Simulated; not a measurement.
# Sn3Se (Pm-3m): notebook

Runs on Sn3Se. Level: LDA. Tasks: single point, equation of state.

Program: an electronic-structure code. These are calculated values, not measurements. Logs are shortened: lines on timing, memory, paths and dates and some standing lists are left out, and cuts for length are marked.

### Step 1. The structure

Symmetry: Pm-3m, No. 221, cubic system. Conventional cell: a = 4.742 Å, b = 4.742 Å, c = 4.742 Å, α = 90.00°, β = 90.00°, γ = 90.00°. Around Sn (site symmetry 4/mmm) lie 8 Sn at 3.35 Å and 4 Se at 3.35 Å. Se (site symmetry m-3m) has 12 Sn at 3.35 Å as nearest neighbours.

The cell comes from a database or a generator and needn't be the stable form of this composition.

### Step 2. Single point, LDA, 25.06 Å³/atom (volume scaled by 0.94)

input.yaml reads:

```yaml
crystal:
  lattice:
    - [4.6450787976, 0.0, 0.0]
    - [0.0, 4.6450787976, 0.0]
    - [0.0, 0.0, 4.6450787976]
  atoms:
    - { symbol: Sn, position: [0.5, 0.5, 0.0] }
    - { symbol: Sn, position: [0.5, 0.0, 0.5] }
    - { symbol: Sn, position: [0.0, 0.5, 0.5] }
    - { symbol: Se, position: [0.0, 0.0, 0.0] }
kpoints:
  mp_grid: { grid: [6, 6, 6] }
scf:
  occupations: { method: fermi_dirac, width: 0.05 }
hamiltonian:
  xc: lda
  pseudopotentials: { kind: all_electron, lapw: { basis_error: 0.002 } }
output:
  forces: true
  stress: true
  eigenvalues: true
```

Potentials or basis: all-electron LAPW, scalar-relativistic.

Launch:

```sh
$ dft run input.yaml --threads 2 --pin off --max-ram 8192MiB --backend cpu --events-out ev --progress --plain --runs-dir out
```

The log of the run:

```text
Warning: RAYON_NUM_THREADS=2 ignored (pool sized by the plan → 2); use --threads N
LAPW: plane waves up to 6.417 Å⁻¹, error target 2.0e-3 eV per atom; small_component_spin mean_spin; Se in spheres of 1.642 Å, 24 of its electrons in bands, Dirac shells []; Sn in spheres of 1.642 Å, 22 of its electrons in bands, Dirac shells [] (how accurate: hamiltonian.pseudopotentials.lapw.basis_error, Limitations)
Engine: dft, aarch64-unknown-linux-gnu
Pseudopotentials: kind: all_electron
Pseudopotential: Sn, LAPW, valence charge 22, lapw/all_electron/scalar/gaussian/Sn, Koelling and Harmon's equation, gaussian nucleus
Pseudopotential: Se, LAPW, valence charge 24, lapw/all_electron/scalar/gaussian/Se, Koelling and Harmon's equation, gaussian nucleus
Functional definition: SPW92
  exchange = slater_x
  correlation = pw_c
Crystal: 4 atoms, lattice volume = 100.226 Å³
Basis set: ecut = 156.9001060218641 eV, 461 PW (Γ), exchange–correlation at level 2
Bands: 54, of which v1, the nominal top of the filled ones, is band 45 counted from 1 (44 counted from 0)
Symmetry: 48 space group operations
Space group: Pm-3m (ITA 221), of the structure as read, at distance tolerance 4.6e-5 Å
k-points: 20 of 216
Non-local potential: Sn, projectors of the file, none
Non-local potential: Se, projectors of the file, none
Initial density: superposition of atomic densities (chi_scale 0.1, normalization cell, long waves kept (reshape's long-wave potential 0.02 eV rms))
Initial wavefunctions: plane waves of lowest kinetic energy (no species holds an atomic orbital)
Functional: x = slater, c = lda
iter 1 solved again at ethr=2.79e-4 eV; its pass at ethr=1.00e-1 eV (dr2=2.51e-1 eV) is discarded
SCF iter   1: F=—  HF=-569874.767842 eV  |F-HF|=—  |Δ(HF+E_count)|=         —  Δρ=1.14e-2  dr2=2.51e-1  ethr=2.79e-4  ⟨swp⟩=3.0  Hψ=6859  notcnv=0
preconditioner: auto → Kerker (q_TF=auto, 2.680 Å⁻¹)  [metal: Δε(μ)=0.052 eV  Ē_g=19.171 eV  σ=0.050 eV  W_gap=0.25  n_scr=26 (ndim 8)  ℏωp=25.7 eV  f_vac=0.000  D(μ)=2.21/eV (n_scr^D=18)]
SCF iter   2: F=—  HF=-569874.642041 eV  |F-HF|=—  |Δ(HF+E_count)|=   1.26e-1  Δρ=5.64e-3  dr2=6.10e-2  ethr=2.79e-4  ⟨swp⟩=2.0  Hψ=3405  notcnv=0
SCF iter   3: F=—  HF=-569874.629468 eV  |F-HF|=—  |Δ(HF+E_count)|=   1.26e-2  Δρ=4.33e-3  dr2=3.90e-2  ethr=6.78e-5  ⟨swp⟩=2.0  Hψ=3258  notcnv=0
SCF iter   4: F=—  HF=-569874.621130 eV  |F-HF|=—  |Δ(HF+E_count)|=   8.34e-3  Δρ=1.58e-3  dr2=5.57e-3  ethr=4.33e-5  ⟨swp⟩=2.0  Hψ=3274  notcnv=0
SCF iter   5: F=—  HF=-569874.620942 eV  |F-HF|=—  |Δ(HF+E_count)|=   1.88e-4  Δρ=6.88e-4  dr2=1.16e-3  ethr=6.18e-6  ⟨swp⟩=2.0  Hψ=3254  notcnv=0
SCF iter   6: F=—  HF=-569874.620369 eV  |F-HF|=—  |Δ(HF+E_count)|=   5.73e-4  Δρ=3.05e-4  dr2=1.92e-4  ethr=1.29e-6  ⟨swp⟩=2.0  Hψ=3252  notcnv=0
SCF iter   7: F=—  HF=-569874.620353 eV  |F-HF|=—  |Δ(HF+E_count)|=   1.60e-5  Δρ=1.57e-4  dr2=6.25e-5  ethr=2.13e-7  ⟨swp⟩=2.0  Hψ=3252  notcnv=0
SCF iter   8: F=—  HF=-569874.620346 eV  |F-HF|=—  |Δ(HF+E_count)|=   6.43e-6  Δρ=4.48e-5  dr2=7.85e-6  ethr=6.95e-8  ⟨swp⟩=2.0  Hψ=3252  notcnv=0
iter 9 solved again at ethr=7.11e-10 eV; its pass at ethr=8.72e-9 eV (dr2=6.40e-7 eV) is discarded
SCF iter   9: F=—  HF=-569874.620344 eV  |F-HF|=—  |Δ(HF+E_count)|=   1.86e-6  Δρ=1.88e-5  dr2=6.39e-7  ethr=7.11e-10  ⟨swp⟩=2.0  Hψ=5466  notcnv=0
SCF iter  10: F=-569874.620344 eV  HF=-569874.620344 eV  |F-HF|=9.10e-8  |Δ(HF+E_count)|=   7.92e-8  Δρ=5.37e-6  dr2=8.11e-8  ethr=7.10e-10  ⟨swp⟩=2.8  Hψ=3274  notcnv=0
SCF 1 converged in 10 iterations: F = -569874.620344 eV  dr2 = 8.11e-8
SCF converged after 10 iterations
Free energy (F): -569874.620344 eV
Harris-Foulkes:  -569874.620344 eV  (|F-HF|=9.10e-8)
Internal energy: -569874.599824 eV  (E = F + TS)
E sigma→0 (E₀):  -569874.610084 eV
Entropy (-TS):   -0.020521 eV (-5.130 meV/atom)
Fermi energy:    13.541531 eV
--- Per-component energies (eV) ---
  E_band       = -3612.699792
  E_kinetic    = 597333.839602
  E_xc         = -15361.833578
  E_electrostatic = -1151846.605847  (all electrons and nuclei)
  E_smearing   = -0.020521  (= −TS)
  E_closure    = 0.000000  (closes the sum)
  E_atoms      = -569857.141200  (free atoms, spherical and without spin; not in F)
  Σ components = -569874.620344   (vs F -569874.620344, Δ=0.00e0)
  Basis errors (estimates in eV, not in F): energy 3.7e-4 per atom: plane waves 3.2e-4 (1.6e-4 summed), levels above the bands 2.8e-53, relativity 2.0e-9, radial functions 4.9e-5, core shells 7.6e-10; eigenvalues (radial functions only) 7.7e-6; not estimated: angular momenta, meshes, grids; target (lapw.basis_error) 2.0e-3; muffin-tin radii Se 1.642 Å, Sn 1.642 Å
--- Forces (eV/Å), atoms counted from 1 ---
  atom   1  Sn    -0.00000000     0.00000000    -0.00000000
  atom   2  Sn    -0.00000000    -0.00000000     0.00000000
  atom   3  Sn     0.00000000     0.00000000    -0.00000000
  atom   4  Se    -0.00000000     0.00000000     0.00000000
  max |Σ_I F_I| component: 3.94e-31 eV/Å
--- Stress (GPa, compression-positive) ---
       -0.970350      -0.000000      -0.000000
       -0.000000      -0.970350       0.000000
       -0.000000       0.000000      -0.970350
  P = ⅓ Tr σ = -0.9703 GPa (-9.703 kbar)
--- Band table (eV; the first three rows and the last of 20) ---
  k-point 0: bands = ["-193.8879", "-133.9242", "-133.9242", "-133.9242", "-115.6349", "-115.6346", "-115.6346", "-71.5736", "-71.5736", "-71.5736", "-71.5732", "-71.5732", "-71.5732", "-71.5126", "-71.5126", "-71.5126", "-34.6744", "-34.6744", "-34.6744", "-34.6742", "-34.6742", "-8.1299", "-8.1299", "-8.1299", "-8.0806", "-8.0806", "-8.0791", "-7.9959", "-7.9959", "-7.9959", "-7.9148", "-7.8915", "-7.8915", "-7.8327", "-7.8327", "-7.8327", "-0.3266", "4.2735", "8.6478", "8.6478", "8.9778", "8.9778", "8.9778", "13.5187", "13.5187", "13.5187", "15.8984", "15.8984", "15.8984", "17.9463", "19.1925", "19.1925", "19.3765", "19.3765"]
  k-point 1: bands = ["-193.8879", "-133.9242", "-133.9242", "-133.9242", "-115.6348", "-115.6346", "-115.6346", "-71.5736", "-71.5736", "-71.5736", "-71.5733", "-71.5733", "-71.5732", "-71.5126", "-71.5126", "-71.5126", "-34.6744", "-34.6744", "-34.6744", "-34.6742", "-34.6741", "-8.1267", "-8.1125", "-8.1125", "-8.0794", "-8.0704", "-8.0670", "-7.9990", "-7.9961", "-7.9961", "-7.9239", "-7.9013", "-7.8912", "-7.8528", "-7.8528", "-7.8327", "-0.2365", "4.1611", "7.3143", "8.7433", "9.1668", "9.1668", "10.6926", "13.1742", "13.2270", "13.2270", "14.9758", "15.5302", "15.5302", "18.6389", "19.2335", "19.5255", "19.5799", "19.5799"]
  k-point 2: bands = ["-193.8879", "-133.9242", "-133.9242", "-133.9242", "-115.6348", "-115.6346", "-115.6346", "-71.5736", "-71.5735", "-71.5735", "-71.5733", "-71.5733", "-71.5732", "-71.5126", "-71.5126", "-71.5126", "-34.6744", "-34.6744", "-34.6744", "-34.6741", "-34.6741", "-8.1199", "-8.0769", "-8.0665", "-8.0665", "-8.0446", "-8.0365", "-8.0059", "-7.9949", "-7.9949", "-7.9474", "-7.9272", "-7.9057", "-7.9057", "-7.8906", "-7.8327", "-0.0310", "3.8401", "6.5127", "8.9640", "9.6828", "9.6828", "11.7067", "12.3098", "12.3098", "13.7217", "13.7899", "15.5770", "15.5770", "17.7978", "18.3902", "18.3902", "19.7953", "19.9607"]
  k-point 19: bands = ["-193.8879", "-133.9242", "-133.9242", "-133.9242", "-115.6347", "-115.6347", "-115.6347", "-71.5747", "-71.5747", "-71.5747", "-71.5721", "-71.5721", "-71.5721", "-71.5152", "-71.5113", "-71.5113", "-34.6744", "-34.6744", "-34.6744", "-34.6741", "-34.6741", "-8.0980", "-8.0792", "-8.0792", "-8.0792", "-8.0504", "-8.0504", "-8.0504", "-7.9761", "-7.9761", "-7.9154", "-7.9154", "-7.9154", "-7.8760", "-7.8760", "-7.8760", "0.5572", "6.5430", "6.5430", "6.5430", "7.9871", "7.9871", "7.9871", "8.5780", "15.6986", "15.6986", "15.6986", "19.7382", "19.7382", "19.9754", "19.9754", "19.9754", "20.8720", "23.5450"]
```

Wall time 7.8 s (2 threads of Arm Neoverse V2, shared host); peak memory 0.36 GiB.

Results:

```yaml
Free_energy: -569874.6203 eV
Pressure: -1.0 GPa
Band_gap_on_the_k_mesh: none (metal or under the smearing width)
```

### Step 3. Single point, LDA, 25.59 Å³/atom (volume scaled by 0.96)

input.yaml: that of step 2 with these lines changed.

```diff
@@ -2,5 +2,5 @@
   lattice:
-    - [4.6450787976, 0.0, 0.0]
-    - [0.0, 4.6450787976, 0.0]
-    - [0.0, 0.0, 4.6450787976]
+    - [4.6777916979, 0.0, 0.0]
+    - [0.0, 4.6777916979, 0.0]
+    - [0.0, 0.0, 4.6777916979]
   atoms:
```

Potentials or basis: all-electron LAPW, scalar-relativistic.

Launch:

```sh
$ dft run input.yaml --threads 2 --pin off --max-ram 8192MiB --backend cpu --events-out ev --progress --plain --runs-dir out
```

Run time: 7.7 s. Hardware: 2 threads of Arm Neoverse V2, shared host; peak memory 0.36 GiB.

Results (log left out):

```
Free energy            : -569874.6000 eV
Pressure               : -2.1 GPa
Band gap on the k mesh : none (metal or under the smearing width)
```

### Step 4. Single point, LDA, 26.12 Å³/atom (volume scaled by 0.98)

input.yaml: that of step 3 with these lines changed.

```diff
@@ -2,5 +2,5 @@
   lattice:
-    - [4.6777916979, 0.0, 0.0]
-    - [0.0, 4.6777916979, 0.0]
-    - [0.0, 0.0, 4.6777916979]
+    - [4.7100533498, 0.0, 0.0]
+    - [0.0, 4.7100533498, 0.0]
+    - [0.0, 0.0, 4.7100533498]
   atoms:
```

Launch:

```sh
$ dft run input.yaml --threads 2 --pin off --max-ram 8192MiB --backend cpu --events-out ev --progress --plain --runs-dir out
```

Wall time 7.2 s (2 threads of Arm Neoverse V2, shared host); peak memory 0.36 GiB.

Results (log left out):

* Free energy: -569874.5658 eV
* Pressure: -3.0 GPa
* Band gap on the k mesh: none (metal or under the smearing width)

### Step 5. Single point, LDA, 26.66 Å³/atom

input.yaml: that of step 4 with these lines changed.

```diff
@@ -2,5 +2,5 @@
   lattice:
-    - [4.7100533498, 0.0, 0.0]
-    - [0.0, 4.7100533498, 0.0]
-    - [0.0, 0.0, 4.7100533498]
+    - [4.741879, 0.0, 0.0]
+    - [0.0, 4.741879, 0.0]
+    - [0.0, 0.0, 4.741879]
   atoms:
```

Launch:

```sh
$ dft run input.yaml --threads 2 --pin off --max-ram 8192MiB --backend cpu --events-out ev --progress --plain --runs-dir out
```

It took 7.2 s on 2 threads of Arm Neoverse V2, shared host; peak memory 0.36 GiB.

The run converged. Its results:

| Property | Result |
| --- | --- |
| Free energy | -569874.5194 eV |
| Pressure | -3.9 GPa |
| Band gap on the k mesh | none (metal or under the smearing width) |

### Step 6. Single point, LDA, 27.19 Å³/atom (volume scaled by 1.02)

input.yaml: that of step 5 with these lines changed.

```diff
@@ -2,5 +2,5 @@
   lattice:
-    - [4.741879, 0.0, 0.0]
-    - [0.0, 4.741879, 0.0]
-    - [0.0, 0.0, 4.741879]
+    - [4.7732830874, 0.0, 0.0]
+    - [0.0, 4.7732830874, 0.0]
+    - [0.0, 0.0, 4.7732830874]
   atoms:
```

Potentials or basis: all-electron LAPW, scalar-relativistic.

Launch:

```sh
$ dft run input.yaml --threads 2 --pin off --max-ram 8192MiB --backend cpu --events-out ev --progress --plain --runs-dir out
```

Run time: 8.2 s. Hardware: 2 threads of Arm Neoverse V2, shared host; peak memory 0.36 GiB.

Results (log left out):

| Property | Result |
| --- | --- |
| Free energy | -569874.4621 eV |
| Pressure | -4.7 GPa |
| Band gap on the k mesh | none (metal or under the smearing width) |

### Step 7. Single point, LDA, 27.72 Å³/atom (volume scaled by 1.04)

input.yaml: that of step 6 with these lines changed.

```diff
@@ -2,5 +2,5 @@
   lattice:
-    - [4.7732830874, 0.0, 0.0]
-    - [0.0, 4.7732830874, 0.0]
-    - [0.0, 0.0, 4.7732830874]
+    - [4.8042793006, 0.0, 0.0]
+    - [0.0, 4.8042793006, 0.0]
+    - [0.0, 0.0, 4.8042793006]
   atoms:
```

Launch:

```sh
$ dft run input.yaml --threads 2 --pin off --max-ram 8192MiB --backend cpu --events-out ev --progress --plain --runs-dir out
```

Run time: 8.1 s. Hardware: 2 threads of Arm Neoverse V2, shared host; peak memory 0.36 GiB.

Results (log left out):

- Free energy: -569874.3950 eV
- Pressure: -5.4 GPa
- Band gap on the k mesh: none (metal or under the smearing width)

### Step 8. Single point, LDA, 28.26 Å³/atom (volume scaled by 1.06)

input.yaml: that of step 7 with these lines changed.

```diff
@@ -2,5 +2,5 @@
   lattice:
-    - [4.8042793006, 0.0, 0.0]
-    - [0.0, 4.8042793006, 0.0]
-    - [0.0, 0.0, 4.8042793006]
+    - [4.8348806308, 0.0, 0.0]
+    - [0.0, 4.8348806308, 0.0]
+    - [0.0, 0.0, 4.8348806308]
   atoms:
```

Launch:

```sh
$ dft run input.yaml --threads 2 --pin off --max-ram 8192MiB --backend cpu --events-out ev --progress --plain --runs-dir out
```

It took 8.1 s on 2 threads of Arm Neoverse V2, shared host; peak memory 0.36 GiB.

The run converged. Its results:

| Property | Result |
| --- | --- |
| Free energy | -569874.3194 eV |
| Pressure | -6.0 GPa |
| Band gap on the k mesh | none (metal or under the smearing width) |

### Step 9. Equation of state, LDA

Potentials or basis: all-electron LAPW, scalar-relativistic.

This step only gathers the single runs of the series.

Results:

```
Equilibrium volume : 24.63 Å³/atom (rough: see the caveat)
Bulk modulus       : 59 GPa (rough)
```

Energy against volume, from the lowest point:
```
volume (Å³/atom)  energy (meV/atom)
          25.056               0.00
          25.590               5.09
          26.123              13.62
          26.656              25.23
          27.189              39.56
          27.722              56.33
          28.255              75.23
```

Caveat: the minimum lies near or beyond the end of the volumes run.
